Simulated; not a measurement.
# TaAl3: a closer look at a trial structure, part 2 of 2

The task, for TaAl3: compute bands, density of states and charges, tighten the relaxation and compute its phonons.

DFT PBE, scalar-relativistic, plane waves, PAW. The steps go on from the part before.

## (4) Tight relaxation for the response runs, on the response runs' mesh and smearing

File input.yaml:

```yaml
crystal:
  lattice:
    - [-1.9295862977, 1.9295862977, 4.2824649795]
    - [1.9295862977, -1.9295862977, 4.2824649795]
    - [1.9295862977, 1.9295862977, -4.2824649795]
  atoms:
    - { symbol: Ta, position: [0.5, 0.5, 0.0] }
    - { symbol: Al, position: [0.0, 0.0, 0.0] }
    - { symbol: Al, position: [0.75, 0.25, 0.5] }
    - { symbol: Al, position: [0.25, 0.75, 0.5] }
basis:
  ecutwfc: 420
kpoints:
  mp_grid: { grid: [16, 16, 16] }
hamiltonian:
  xc: pbe
scf:
  occupations: { method: fermi_dirac, width: 0.15 }
output:
  forces: true
  stress: true
  eigenvalues: true
relax:
  adjacent_minimum: "off"
  f_tol: 0.001
  max_steps: 60
  cell: { stress_tol: 0.01 }
```

Run with:

```console
$ dft run input.yaml --threads 1 --pin off --max-ram 2560MiB --backend cpu --events-out ev --progress --plain --runs-dir out
```

The program printed:

```text
Warning: RAYON_NUM_THREADS=1 ignored (pool sized by the plan → 1); use --threads N
band count auto-derived: 16 (N_el = 22.0; filled up to band 11; 15 by the electrons, moments and atoms)
Engine: dft, x86_64-unknown-linux-gnu
Pseudopotentials: kind: paw
Pseudopotential: Ta, paw, valence charge 13, recommended cutoff 420 eV (normal), Ta.paw
Pseudopotential: Al, paw, valence charge 3, recommended cutoff 420 eV (normal), Al.paw
Functional definition: PBE
  parameter kappa = 0.804
  parameter beta = 0.06672455060314922
  exchange = pbe_x(kappa = kappa, mu = beta*pi^2/3)
  correlation = pbe_c(beta = beta)
Crystal: 4 atoms, lattice volume = 63.780 Å³
Basis set: ecut = 420 eV, 1291 PW (Γ), exchange–correlation on 72×72×72 points (8 copies of the dense FFT grid, shifted against one another)
Bands: 16, of which v1, the nominal top of the filled ones, is band 11 counted from 1 (10 counted from 0)
Symmetry: 16 space group operations
Space group: I4/mmm (ITA 139), of the structure as read, at distance tolerance 4.0e-5 Å
k-points: 349 of 4096
Non-local potential: Ta, projectors of the file, l = 0: 3, l = 1: 2, l = 2: 2, l = 3: 1
Non-local potential: Al, projectors of the file, l = 0: 2, l = 1: 2, l = 2: 1
PAW form: soft (Blöchl's): semilocal exchange-correlation on the pseudo side does not see the compensation charge
PAW one-centre angular grid: Ta, 590 points (default); XC on 64 Gauss nodes
PAW one-centre angular grid: Al, 110 points (default); XC on 64 Gauss nodes
Initial density: superposition of atomic densities (neutral atoms: chi_scale 0, normalization atom), corrected by the library's trained network
Initial wavefunctions: pseudopotential atomic-orbital guess
Functional: x = pbe(κ = 0.804, μ = 0.2195149727645171), c = pbe(β = 0.06672455060314922)
SCF iter   1: F=—  HF=-11546.046734 eV  |F-HF|=—  |Δ(HF+E_count)|=         —  Δρ=1.65e-3  dr2=1.67e-3  ethr=1.77e-3  ⟨swp⟩=5.5  Hψ=32162  notcnv=0
preconditioner: auto → Kerker (q_TF=auto, 2.285 Å⁻¹)  [metal: Δε(μ)=0.028 eV  Ē_g=6.486 eV  σ=0.150 eV  W_gap=0.05  n_scr=10 (ndim 8)  ℏωp=17.4 eV  f_vac=0.000  D(μ)=0.77/eV (n_scr^D=2)]
SCF iter   2: F=—  HF=-11546.046871 eV  |F-HF|=—  |Δ(HF+E_count)|=   1.37e-4  Δρ=8.70e-4  dr2=3.47e-4  ethr=7.60e-6  ⟨swp⟩=1.8  Hψ=10036  notcnv=0
SCF iter   3: F=—  HF=-11546.046987 eV  |F-HF|=—  |Δ(HF+E_count)|=   1.16e-4  Δρ=2.42e-4  dr2=4.55e-5  ethr=1.58e-6  ⟨swp⟩=2.0  Hψ=7844  notcnv=0
SCF iter   4: F=—  HF=-11546.046999 eV  |F-HF|=—  |Δ(HF+E_count)|=   1.20e-5  Δρ=3.94e-5  dr2=9.45e-7  ethr=2.07e-7  ⟨swp⟩=2.4  Hψ=7689  notcnv=0
iter 5 did not close the SCF: its close was put off for the readings that it lacked (scf_convergence_deferred on its scf_iter line)
SCF iter   5: F=-11546.046999 eV  HF=-11546.046999 eV  |F-HF|=9.71e-10  |Δ(HF+E_count)|=   9.83e-8  Δρ=6.39e-6  dr2=1.69e-8  ethr=4.30e-9  ⟨swp⟩=2.1  Hψ=7800  notcnv=0
SCF iter   6: F=-11546.046999 eV  HF=-11546.046999 eV  |F-HF|=8.37e-11  |Δ(HF+E_count)|=   3.67e-9  Δρ=1.00e-6  dr2=5.76e-10  ethr=7.68e-11  ⟨swp⟩=2.0  Hψ=17999  notcnv=0
SCF 1 converged in 6 iterations: F = -11546.046999 eV  dr2 = 5.76e-10
relax step   1: F+E_penalty+E_count = -11546.04699874 eV  Δ(F+E_penalty+E_count) = +0.000e0 eV  max|allowed force component| = 2.342e-17 eV/Å  Δτ_max = 0.0000 Å  P = +0.138 GPa  Ω = 63.780 Å³  (6 SCF iters, dr2 threshold 1.00e-7 eV, accepted)
Crystal: 4 atoms, lattice volume = 63.914 Å³
Initial density: handed on by an earlier stage of this run
Initial wavefunctions: those handed on with the density
iter 1 solved again at ethr=5.71e-8 eV; its pass at ethr=3.10e-3 eV (dr2=1.26e-5 eV) is discarded
SCF iter   1: F=—  HF=-11546.046923 eV  |F-HF|=—  |Δ(HF+E_count)|=         —  Δρ=1.34e-4  dr2=1.70e-5  ethr=5.71e-8  ⟨swp⟩=2.2  Hψ=33624  notcnv=0
preconditioner: auto → Kerker (q_TF=auto, 2.284 Å⁻¹)  [metal: Δε(μ)=0.004 eV  Ē_g=6.479 eV  σ=0.150 eV  W_gap=0.01  n_scr=10 (ndim 8)  ℏωp=17.4 eV  f_vac=0.000  D(μ)=0.77/eV (n_scr^D=2)]
SCF iter   2: F=—  HF=-11546.046934 eV  |F-HF|=—  |Δ(HF+E_count)|=   1.04e-5  Δρ=7.46e-5  dr2=5.10e-6  ethr=5.71e-8  ⟨swp⟩=1.3  Hψ=6130  notcnv=0
SCF iter   3: F=—  HF=-11546.046932 eV  |F-HF|=—  |Δ(HF+E_count)|=   2.04e-6  Δρ=1.34e-5  dr2=1.85e-7  ethr=2.32e-8  ⟨swp⟩=2.3  Hψ=7957  notcnv=0
SCF iter   4: F=-11546.046932 eV  HF=-11546.046932 eV  |F-HF|=8.37e-9  |Δ(HF+E_count)|=   6.36e-8  Δρ=3.60e-6  dr2=1.14e-8  ethr=5.79e-10  ⟨swp⟩=4.0  Hψ=17495  notcnv=0
SCF 2 converged in 4 iterations: F = -11546.046932 eV  dr2 = 1.14e-8
relax step   2: F+E_penalty+E_count = -11546.04693162 eV  Δ(F+E_penalty+E_count) = +6.712e-5 eV  max|allowed force component| = 6.072e-18 eV/Å  Δτ_max = 0.0000 Å  P = -0.135 GPa  Ω = 63.914 Å³  energy of the carried Pulay correction = -5.798e-5 eV  (4 SCF iters, dr2 threshold 1.27e-7 eV, rejected (line search))
Crystal: 4 atoms, lattice volume = 63.846 Å³
iter 1 solved again at ethr=1.56e-8 eV; its pass at ethr=3.10e-3 eV (dr2=3.44e-6 eV) is discarded
SCF iter   1: F=—  HF=-11546.046996 eV  |F-HF|=—  |Δ(HF+E_count)|=         —  Δρ=7.31e-5  dr2=4.84e-6  ethr=1.56e-8  ⟨swp⟩=2.3  Hψ=34004  notcnv=0
preconditioner: auto → Kerker (q_TF=auto, 2.284 Å⁻¹)  [metal: Δε(μ)=0.003 eV  Ē_g=6.484 eV  σ=0.150 eV  W_gap=0.00  n_scr=10 (ndim 8)  ℏωp=17.4 eV  f_vac=0.000  D(μ)=0.77/eV (n_scr^D=2)]
SCF iter   2: F=—  HF=-11546.047010 eV  |F-HF|=—  |Δ(HF+E_count)|=   1.46e-5  Δρ=4.03e-5  dr2=1.45e-6  ethr=1.56e-8  ⟨swp⟩=1.6  Hψ=6579  notcnv=0
SCF iter   3: F=—  HF=-11546.047010 eV  |F-HF|=—  |Δ(HF+E_count)|=   5.17e-7  Δρ=6.66e-6  dr2=4.53e-8  ethr=6.60e-9  ⟨swp⟩=2.5  Hψ=7951  notcnv=0
SCF iter   4: F=—  HF=-11546.047010 eV  |F-HF|=—  |Δ(HF+E_count)|=   1.54e-8  Δρ=1.78e-6  dr2=2.84e-9  ethr=2.06e-10  ⟨swp⟩=2.2  Hψ=7723  notcnv=0
SCF iter   5: F=—  HF=-11546.047010 eV  |F-HF|=—  |Δ(HF+E_count)|=  9.37e-10  Δρ=2.89e-7  dr2=4.38e-11  ethr=1.29e-11  ⟨swp⟩=2.3  Hψ=8418  notcnv=0
SCF iter   6: F=—  HF=-11546.047010 eV  |F-HF|=—  |Δ(HF+E_count)|=  1.82e-11  Δρ=5.05e-8  dr2=1.76e-12  ethr=1.00e-12  ⟨swp⟩=1.0  Hψ=5602  notcnv=0
SCF iter   7: F=-11546.047010 eV  HF=-11546.047010 eV  |F-HF|=1.82e-12  |Δ(HF+E_count)|=  5.46e-12  Δρ=8.59e-9  dr2=4.11e-14  ethr=1.00e-12  ⟨swp⟩=4.9  Hψ=19580  notcnv=0
SCF 3 converged in 7 iterations: F = -11546.047010 eV  dr2 = 4.11e-14
relax step   3: F+E_penalty+E_count = -11546.04700967 eV  Δ(F+E_penalty+E_count) = -1.094e-5 eV  max|allowed force component| = 7.806e-18 eV/Å  Δτ_max = 0.0000 Å  P = +0.002 GPa  Ω = 63.846 Å³  energy of the carried Pulay correction = -2.880e-5 eV  (7 SCF iters, accepted)
Initial wavefunctions: pseudopotential atomic-orbital guess (no wavefunctions were taken with the density)
iter 1 solved again at ethr=5.31e-8 eV; its pass at ethr=3.10e-3 eV (dr2=1.17e-5 eV) is discarded
SCF iter   1: F=—  HF=-11546.047024 eV  |F-HF|=—  |Δ(HF+E_count)|=         —  Δρ=1.49e-6  dr2=2.45e-10  ethr=5.31e-8  ⟨swp⟩=3.0  Hψ=47670  notcnv=0
eigensolver tolerance schedule: the retry pair's looser diagonalisation over-reported the residual by 47730.25 of it (diagonalisation noise at 4.48 of the residual, at the tolerance the schedule requests for it); recorded, not acted on — ethr = c·dr2/N_el stays at c = 1.0e-1
preconditioner: auto → Kerker (q_TF=auto, 2.284 Å⁻¹)  [metal: Δε(μ)=0.003 eV  Ē_g=6.484 eV  σ=0.150 eV  W_gap=0.01  n_scr=10 (ndim 8)  ℏωp=17.4 eV  f_vac=0.000  D(μ)=0.77/eV (n_scr^D=2)]
SCF iter   2: F=—  HF=-11546.047039 eV  |F-HF|=—  |Δ(HF+E_count)|=   1.49e-5  Δρ=7.99e-7  dr2=8.95e-11  ethr=1.11e-12  ⟨swp⟩=3.1  Hψ=13101  notcnv=0
SCF iter   3: F=—  HF=-11546.047039 eV  |F-HF|=—  |Δ(HF+E_count)|=  1.51e-10  Δρ=3.95e-7  dr2=1.52e-11  ethr=1.00e-12  ⟨swp⟩=1.0  Hψ=5584  notcnv=0
SCF iter   4: F=-11546.047039 eV  HF=-11546.047039 eV  |F-HF|=3.64e-12  |Δ(HF+E_count)|=  5.46e-11  Δρ=2.83e-8  dr2=2.00e-13  ethr=1.00e-12  ⟨swp⟩=4.1  Hψ=23580  notcnv=0
SCF 4 converged in 4 iterations: F = -11546.047039 eV  dr2 = 2.00e-13
relax step   4: F+E_penalty+E_count = -11546.04703915 eV  Δ(F+E_penalty+E_count) = -2.948e-5 eV  max|allowed force component| = 1.159e-30 eV/Å  Δτ_max = 0.0000 Å  P = +0.002 GPa  Ω = 63.846 Å³  stress off target by 3.69e-3 GPa  SCF on the basis re-selected at this cell (its energy is not comparable with the rows above)  (4 SCF iters)
basis re-selected at this cell: Δ(F+E_penalty+E_count) = -2.948e-5 eV, ΔP = +0.001 GPa vs the last step (what re-selecting the basis moved, of the pressure what is left beyond the Pulay correction that the steps carried, after the strain that the cell walked since its last selection, with what the two solves' SCF thresholds leave and, on support functions, any second-order correction that the steps lacked; it is no measure of the basis error at this ecutwfc). This SCF's stress stands 3.69e-3 GPa from its target on what of the cell is left free (relax.cell.stress_tol is 1.00e-2 GPa) and its largest allowed force component is 1.16e-30 eV/Å (relax.f_tol is 1.00e-3 eV/Å): within both
SCF converged after 4 iterations
Free energy (F): -11546.047039 eV
Harris-Foulkes:  -11546.047039 eV  (|F-HF|=3.64e-12)
Internal energy: -11545.985653 eV  (E = F + TS)
E sigma→0 (E₀):  -11546.016346 eV
Entropy (-TS):   -0.061386 eV (-15.347 meV/atom)
Fermi energy:    11.669840 eV
--- Per-component energies (eV) ---
  E_band       = -140.669460
  E_kinetic    = 438.056194
  E_local      = -966.736755  (includes V_loc(G=0)·N_el)
  E_nonlocal   = 46.169999
  E_hartree    = 379.957435
  E_xc         = -339.215186
  E_vxc        = -292.977103  (∫ρ·V_xc dr)
  E_paw        = -9799.589344  (= ΣΔE_a)
  E_vpaw       = -125.096815  (= ΣTr[D̂ρ^β])
  E_aug_tail   = 0.000150  (compensation charges beyond the density's cutoff)
  E_ewald      = -1304.628146
  E_smearing   = -0.061386  (= −TS)
  E_closure    = 0.000000  (closes the sum)
  Σ components = -11546.047039   (vs F -11546.047039, Δ=0.00e0)
--- Forces (eV/Å), atoms counted from 1 ---
  atom   1  Ta     0.00000000     0.00000000     0.00000000
  atom   2  Al     0.00000000    -0.00000000     0.00000000
  atom   3  Al     0.00000000     0.00000000     0.00000000
  atom   4  Al     0.00000000     0.00000000     0.00000000
  max |Σ_I F_I| component: 1.68e-30 eV/Å
--- Stress (GPa, compression-positive) ---
        0.003685       0.000000       0.000000
        0.000000       0.003685       0.000000
       -0.000000       0.000000      -0.000311
  P = ⅓ Tr σ = 0.0024 GPa (0.024 kbar)
--- Band table (eV; the first three rows and the last of 349) ---
  k-point 0: bands = ["-56.0605", "-22.6733", "-22.6733", "-22.4975", "0.7796", "7.6421", "8.6533", "8.8191", "9.4091", "9.4091", "11.7799", "12.8848", "12.8848", "13.2680", "13.5783", "15.9252"]
  k-point 1: bands = ["-56.0605", "-22.6750", "-22.6748", "-22.4972", "0.8675", "7.7230", "8.4478", "8.7867", "9.1563", "9.6261", "11.2614", "12.9981", "13.0558", "13.4930", "13.6208", "16.0611"]
  k-point 2: bands = ["-56.0603", "-22.6799", "-22.6790", "-22.4965", "1.1289", "7.9570", "8.1205", "8.5926", "8.7088", "9.9502", "10.2996", "13.2112", "13.2912", "13.3639", "14.4475", "16.0674"]
  k-point 348: bands = ["-56.0605", "-22.6737", "-22.6737", "-22.5022", "2.8555", "3.0153", "8.2439", "10.2455", "10.2455", "10.3468", "11.5935", "11.5935", "11.9770", "14.5131", "16.8233", "17.1226"]
--- Relaxed structure (3 steps of the walk, 2 accepted, 1 SCFs on fresh bases) ---
  F+E_penalty+E_count = -11546.04703915 eV   max|allowed force component| = 1.159e-30 eV/Å   (the final SCF, on the basis selected at the relaxed cell)
  cell:  # Å, volume = 63.8464 Å³
    - [-1.929849086493233, 1.929849086493233, 4.285777280804254]
    - [1.929849086493233, -1.929849086493233, 4.285777280804254]
    - [1.929849086493233, 1.929849086493233, -4.285777280804254]
  atoms:
    - { symbol: Ta, position: [0.5, 0.5, -1.2040675605630744e-35] }
    - { symbol: Al, position: [-9.115248777454272e-37, -6.678468723152609e-37, -1.3158612293228977e-36] }
    - { symbol: Al, position: [0.75, 0.25000000000000006, 0.5] }
    - { symbol: Al, position: [0.25000000000000006, 0.75, 0.5] }
```

It took 59 s on 1 thread of Intel Xeon at 2.70GHz, shared host; peak memory 0.65 GiB.

The steps of the relaxation:

```
step  energy from step 1 (eV/cell)  largest force component (eV/Å)  pressure (GPa)  volume (Å³)
   1                        0.0000                          0.0000            0.14        63.78
   2                        0.0001                          0.0000           -0.13        63.91
   3                        0.0000                          0.0000            0.00        63.85
   4                        0.0000                          0.0000            0.00        63.85
```

Step 1 is the start. Step 4 repeats the geometry before it on a plane-wave basis chosen anew for that cell, so its energy need not be comparable with the rows above. Step 2 was tried and not accepted.

Lengths and angles in the start's conventional setting:

|  | before | after | change |
| --- | --- | --- | --- |
| a (Å) | 3.859 | 3.860 | 0.0 % |
| b (Å) | 3.859 | 3.860 | 0.0 % |
| c (Å) | 8.565 | 8.572 | +0.1 % |
| volume (Å³/atom) | 15.94 | 15.96 | +0.1 % |
| shortest distance (Å) | 2.729 | 2.729 | 0.0 % |
| space group (0.01 Å) | I4/mmm | I4/mmm | same |

Forces and stress were held to the start's 16 operations: a distortion of lower symmetry was not tested.

## (5) Phonons at the zone centre

File input.yaml:

```yaml
crystal:
  lattice:
    - [-1.9298490865, 1.9298490865, 4.2857772808]
    - [1.9298490865, -1.9298490865, 4.2857772808]
    - [1.9298490865, 1.9298490865, -4.2857772808]
  atoms:
    - { symbol: Ta, position: [0.5, 0.5, 0.0] }
    - { symbol: Al, position: [0.0, 0.0, 0.0] }
    - { symbol: Al, position: [0.75, 0.25, 0.5] }
    - { symbol: Al, position: [0.25, 0.75, 0.5] }
basis:
  ecutwfc: 420
kpoints:
  mp_grid: { grid: [16, 16, 16] }
hamiltonian:
  xc: pbe
scf:
  occupations: { method: fermi_dirac, width: 0.15 }
output:
  eigenvalues: true
phonons:
  method: dfpt
  eigenvectors: true
```

Run with:

```console
$ dft run input.yaml --threads 1 --pin off --max-ram 2560MiB --backend cpu --events-out ev --progress --plain --runs-dir out
```

The program printed:

```text
Warning: RAYON_NUM_THREADS=1 ignored (pool sized by the plan → 1); use --threads N
band count auto-derived: 16 (N_el = 22.0; filled up to band 11; 15 by the electrons, moments and atoms)
zone centre: on kpoints.mp_grid the ground state, and the responses unless they are solved on pairs of k-points, stand on 621 of the mesh's 4096 k-points, reduced under 4 symmetry operations, with k and −k counted as one. Each operation leaves every solved displacement unchanged or reverses it
[... 9 set-up lines as earlier in the session ...]
Crystal: 4 atoms, lattice volume = 63.846 Å³
Basis set: ecut = 420 eV, 1291 PW (Γ), exchange–correlation on 72×72×72 points (8 copies of the dense FFT grid, shifted against one another)
Bands: 16, of which v1, the nominal top of the filled ones, is band 11 counted from 1 (10 counted from 0)
[... 1 set-up line as earlier in the session ...]
k-points: 621 of 4096 (irreducible under 4 space group operations, time reversal used)
[... 8 set-up lines as earlier in the session ...]
SCF iter   1: F=—  HF=-11546.046782 eV  |F-HF|=—  |Δ(HF+E_count)|=         —  Δρ=1.65e-3  dr2=1.66e-3  ethr=1.77e-3  ⟨swp⟩=5.5  Hψ=57235  notcnv=0
preconditioner: auto → Kerker (q_TF=auto, 2.284 Å⁻¹)  [metal: Δε(μ)=0.028 eV  Ē_g=6.481 eV  σ=0.150 eV  W_gap=0.05  n_scr=10 (ndim 8)  ℏωp=17.4 eV  f_vac=0.000  D(μ)=0.77/eV (n_scr^D=2)]
SCF iter   2: F=—  HF=-11546.046925 eV  |F-HF|=—  |Δ(HF+E_count)|=   1.43e-4  Δρ=8.70e-4  dr2=3.45e-4  ethr=7.52e-6  ⟨swp⟩=1.7  Hψ=18062  notcnv=0
SCF iter   3: F=—  HF=-11546.047042 eV  |F-HF|=—  |Δ(HF+E_count)|=   1.17e-4  Δρ=2.43e-4  dr2=4.55e-5  ethr=1.57e-6  ⟨swp⟩=2.0  Hψ=13965  notcnv=0
SCF iter   4: F=—  HF=-11546.047038 eV  |F-HF|=—  |Δ(HF+E_count)|=   3.86e-6  Δρ=3.96e-5  dr2=9.52e-7  ethr=2.07e-7  ⟨swp⟩=2.4  Hψ=13661  notcnv=0
SCF iter   5: F=—  HF=-11546.047039 eV  |F-HF|=—  |Δ(HF+E_count)|=   1.18e-6  Δρ=6.35e-6  dr2=1.67e-8  ethr=4.33e-9  ⟨swp⟩=2.1  Hψ=13801  notcnv=0
SCF iter   6: F=—  HF=-11546.047039 eV  |F-HF|=—  |Δ(HF+E_count)|=   3.69e-9  Δρ=1.00e-6  dr2=5.85e-10  ethr=7.58e-11  ⟨swp⟩=2.3  Hψ=15259  notcnv=0
SCF iter   7: F=—  HF=-11546.047039 eV  |F-HF|=—  |Δ(HF+E_count)|=  1.09e-11  Δρ=1.69e-7  dr2=1.75e-11  ethr=2.66e-12  ⟨swp⟩=2.7  Hψ=16381  notcnv=0
SCF iter   8: F=-11546.047039 eV  HF=-11546.047039 eV  |F-HF|=1.82e-12  |Δ(HF+E_count)|=  5.46e-12  Δρ=3.01e-8  dr2=7.48e-13  ethr=1.00e-12  ⟨swp⟩=5.0  Hψ=36861  notcnv=0
SCF 1 converged in 8 iterations: F = -11546.047039 eV  dr2 = 7.48e-13
DFPT response loops at Γ: preconditioner auto → Kerker (q_TF=auto, 2.284 Å⁻¹) (partly filled bands, converged f_vac=0.000); β = 1.00, the filter's whole step (`scf.mixing.beta` (0.50) is not read by the response loops under this deck's `scf.mixing.preconditioner`; to damp them name `kerker` or `kerker_dos`, under which they read `scf.mixing.beta`, and type it under 1.00, their step now; both keys bind the ground state too); Broyden in place of MSR1
SCF converged after 8 iterations
Free energy (F): -11546.047039 eV
Harris-Foulkes:  -11546.047039 eV  (|F-HF|=1.82e-12)
Internal energy: -11545.985653 eV  (E = F + TS)
E sigma→0 (E₀):  -11546.016346 eV
Entropy (-TS):   -0.061386 eV (-15.347 meV/atom)
Fermi energy:    11.669840 eV
--- Per-component energies (eV) ---
  E_band       = -140.669464
  E_kinetic    = 438.056198
  E_local      = -966.736769  (includes V_loc(G=0)·N_el)
  E_nonlocal   = 46.170000
  E_hartree    = 379.957446
  E_xc         = -339.215187
  E_vxc        = -292.977104  (∫ρ·V_xc dr)
  E_paw        = -9799.589345  (= ΣΔE_a)
  E_vpaw       = -125.096815  (= ΣTr[D̂ρ^β])
  E_aug_tail   = 0.000150  (compensation charges beyond the density's cutoff)
  E_ewald      = -1304.628146
  E_smearing   = -0.061386  (= −TS)
  E_closure    = 0.000000  (closes the sum)
  Σ components = -11546.047039   (vs F -11546.047039, Δ=0.00e0)
--- Band table (eV; the first three rows and the last of 621) ---
  k-point 0: bands = ["-56.0605", "-22.6733", "-22.6733", "-22.4975", "0.7796", "7.6421", "8.6533", "8.8191", "9.4091", "9.4091", "11.7799", "12.8848", "12.8848", "13.2680", "13.5783", "15.9252"]
  k-point 1: bands = ["-56.0605", "-22.6750", "-22.6748", "-22.4972", "0.8675", "7.7230", "8.4478", "8.7867", "9.1563", "9.6261", "11.2614", "12.9981", "13.0558", "13.4930", "13.6208", "16.0611"]
  k-point 2: bands = ["-56.0603", "-22.6799", "-22.6790", "-22.4965", "1.1289", "7.9570", "8.1205", "8.5926", "8.7088", "9.9502", "10.2996", "13.2112", "13.2912", "13.3639", "14.4475", "16.0674"]
  k-point 620: bands = ["-56.0605", "-22.6737", "-22.6737", "-22.5022", "2.8555", "3.0153", "8.2439", "10.2455", "10.2455", "10.3468", "11.5935", "11.5935", "11.9770", "14.5131", "16.8233", "17.1226"]
--- Phonons (Γ-DFPT): 6 representative perturbations + reference, on 621 of 4096 k-points (Σ response iterations 20) ---
  k mesh reduced under 4 symmetry operations, with k and −k counted as one. Each operation leaves every solved displacement unchanged or reverses it
  ASR residual: 4.028e-4 → 0.000e0 eV/Å²; symmetrization residual: 1.894e-6 eV/Å²
  ASR residual per site (eV/Å²): 4.03e-4 1.62e-5 8.74e-6 8.74e-6
  Γ frequencies (cm⁻¹): 0.00 0.00 0.00 157.76 200.67 200.67 279.71 303.60 325.96 325.96 348.16 348.16
  non-analytic LO–TO correction: not included (Born effective charges unavailable; polar crystals: no LO–TO splitting at Γ)
```

Wall time 6.2 min (1 thread of Intel Xeon at 2.70GHz, shared host); peak memory 1.9 GiB.

The optical modes at Γ, the three translations left out (i: imaginary):

```csv
cm⁻¹,modes
158,1
201,2
280,1
304,1
326,2
348,2
```

Displacements in the lowest optical mode (158 cm⁻¹), eigenvector over the root of the mass, scaled so that the longest move is 1.

```csv
atom,x,y,z
Ta1,0.00,0.00,-0.22
Al2,0.00,0.00,1.00
Al3,0.00,0.00,0.24
Al4,0.00,0.00,0.24
```

Displacements in the highest mode (348 cm⁻¹), eigenvector over the root of the mass, scaled so that the longest move is 1. It is one member of a degenerate level, so its direction within the level is arbitrary.

```csv
atom,x,y,z
Ta1,0.00,0.00,0.00
Al2,0.00,0.00,0.00
Al3,0.03,-1.00,0.00
Al4,-0.03,1.00,0.00
```

## (6) Summary of results

What follows sums up all 2 parts.

| quantity | value |
| --- | --- |
| gap | none (metal) |
| states at the Fermi level | 0.75 per eV per cell |
| Bader charges | Ta -0.95, Al +0.30 to +0.35 e |
| optical modes at Γ | 158 to 348 cm⁻¹ |

Bands cross the Fermi level: a metal at this level of theory. Of the projected weight within 0.25 eV of the Fermi level, the largest part is Ta 5d (78 %). Charge transfer between the atoms is moderate (Bader charges up to 0.9 e). No zone-centre mode is imaginary. That tests stability at Γ alone. These runs have no spin-orbit coupling; with Ta it would split and shift bands. In a metal such response values depend on mesh and smearing, which were not converged here.
